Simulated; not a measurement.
**HfNb2CN2: one candidate of a structure search**

Aim: relax a trial structure of HfNb2CN2 and see where it ends.

Program: an electronic-structure code. Level of theory: DFT PBE, scalar-relativistic, plane waves, PAW. These are calculated values, not measurements.

1 further run of the same task is left out (set aside as unsound or not needed).

## Step 1: The system as given

The structure is tetragonal, space group I4/mmm (No. 139). The conventional cell has a = 3.720 Å, b = 3.720 Å, c = 10.835 Å, α = 90.00°, β = 90.00°, γ = 90.00°. Around Hf (site symmetry 4/mmm) lie 4 C at 2.63 Å. Around Nb (site symmetry -4m2) lie 4 N at 2.18 Å. C (site symmetry 4/mmm) has 2 N at 1.56 Å in its first shell of neighbours. Around N (site symmetry 4mm) lie 1 C at 1.56 Å and 4 Nb at 2.18 Å.

Structure file:

```xyz
6
Lattice="-1.8601 1.8601 5.4175 1.8601 -1.8601 5.4175 1.8601 1.8601 -5.4175" Properties=species:S:1:pos:R:3 pbc="T T T"
Hf    0.0000    0.0000    0.0000
Nb    0.0000    1.8601    2.7087
Nb    1.8601    0.0000    2.7087
C     0.0000    0.0000    5.4175
N     0.0000    0.0000    3.8543
N     0.0000    0.0000    6.9806
```

The cell is invented: species swapped into a database cell of DyNi2B2C (I4/mmm, No. 139), with Hf on the Dy sites, Nb on the Ni sites and N on the B sites. The dimensions are guesses.

## Step 2: The guess as it stands, on a coarse mesh

The input, input.yaml:

```yaml
crystal:
  lattice:
    - [-1.86009191, 1.86009191, 5.41748722]
    - [1.86009191, -1.86009191, 5.41748722]
    - [1.86009191, 1.86009191, -5.41748722]
  atoms:
    - { symbol: Hf, position: [0.0, 0.0, 0.0] }
    - { symbol: Nb, position: [0.75, 0.25, 0.5] }
    - { symbol: Nb, position: [0.25, 0.75, 0.5] }
    - { symbol: C, position: [0.5, 0.5, 0.0] }
    - { symbol: "N", position: [0.35573101, 0.35573101, 0.0] }
    - { symbol: "N", position: [0.64426899, 0.64426899, 0.0] }
basis:
  ecutwfc: 420
kpoints:
  mp_grid: { grid: [6, 6, 6] }
hamiltonian:
  xc: pbe
scf:
  occupations: { method: gaussian, width: 0.1 }
  lower_state_search: "off"
output:
  forces: true
  stress: true
  eigenvalues: true
```

Run with:

```sh
$ dft run input.yaml --threads 1 --pin off --max-ram 2560MiB --backend cpu --events-out ev --progress --plain --runs-dir out
```

What it wrote (excerpt; [...] marks lines left out):

```text
[...]
SCF converged after 8 iterations
Free energy (F): -25841.725412 eV
[...]
E sigma→0 (E₀):  -25841.714448 eV
Entropy (-TS):   -0.021928 eV (-3.655 meV/atom)
Fermi energy:    18.103410 eV
[...]
--- Forces (eV/Å), atoms counted from 1 ---
  atom   1  Hf     0.00000000    -0.00000000     0.00000000
  atom   2  Nb    -0.00000000     0.00000000    -0.00000000
  atom   3  Nb     0.00000000     0.00000000     0.00000000
  atom   4  C      0.00000000     0.00000000     0.00000000
  atom   5  N      0.00000000     0.00000000     0.46868985
  atom   6  N     -0.00000000    -0.00000000    -0.46868985
[...]
--- Stress (GPa, compression-positive) ---
        5.353146       0.000000      -0.000000
        0.000000       5.353146       0.000000
       -0.000000       0.000000       6.759065
  P = ⅓ Tr σ = 5.8218 GPa (58.218 kbar)
--- Band table (eV; the first three rows and the last of 30) ---
[...]
```

Wall time 8.8 s (1 thread of Arm Neoverse N1, shared host); peak memory 0.45 GiB.

From the probe: pressure 5.8 GPa, largest force 0.47 eV/Å, gap on this mesh none (metal). A guess like this is first relaxed loosely on the coarse mesh.

(Part 1 of 3 ends here.)
